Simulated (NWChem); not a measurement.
# BP86/6-31G(d) (spherical functions) run of CBr2F2 (dibromodifluoromethane)

Aim: a single-point energy of CBr2F2 (dibromodifluoromethane). 

The results are computed with NWChem 7.3.0.

20 further runs of the same task are left out: 20 set aside as unsound or not needed.

## Step 1: Starting point

The species is CBr2F2 (5 atoms), meant as a singlet with charge 0. As SMILES, `FC(F)(Br)Br`. The coordinates come from a PBE0-D4/def2-TZVP relaxation.

Bond lengths: F1–C2 1.324 Å, C2–F3 1.324 Å, C2–Br4 1.933 Å, C2–Br5 1.933 Å. Angles: F1–C2–F3 108.1°, F1–C2–Br4 109.2°, F1–C2–Br5 109.2°, F3–C2–Br4 109.2°, F3–C2–Br5 109.2°, Br4–C2–Br5 111.7°.

## Step 2: A single-point energy at BP86/6-31G(d) (spherical functions)

Contents of sp.nw:

```
start sp
memory total 2200 mb
geometry noautosym nocenter noautoz
  F       -0.970400      -0.113400       0.986300
  C        0.004800      -0.087600       0.090900
  F        0.914800      -0.981400       0.446600
  Br      -0.709300      -0.561200      -1.642100
  Br       0.810000       1.669900       0.077000
end
basis "ao basis" spherical bse
  F library 6-31G*
  C library 6-31G*
  Br library 6-31G*
end
dft
  xc becke88 perdew86
  mult 1
  grid fine
  convergence energy 1e-10
  maxiter 100
  mulliken
  noprint "final vectors analysis"
end
task dft energy
```

The run is started by

```
$ nwchem sp.nw > sp.out
```

**Question.** What will come out? Wanted: total energy; dipole moment.

Answer, from the run:

At BP86/6-31G* (spherical functions):

```
     quantity           value
 total energy  -5386.00998 Eh
dipole moment          0.03 D
```

In words: Experiment gives 0.66 D for the dipole moment (NIST CCCBDB), so the computed value is 0.63 D (96 %) too low.

**Sources of the measured values.**

From NIST CCCBDB, for the gas: dipole moment 0.66 D.

Cost: the NWChem run behind this (5 atoms in its input) needed 23 s of wall time on one thread of AMD EPYC 9R45 (Zen 5). The host was shared with other jobs, which can slow a run.
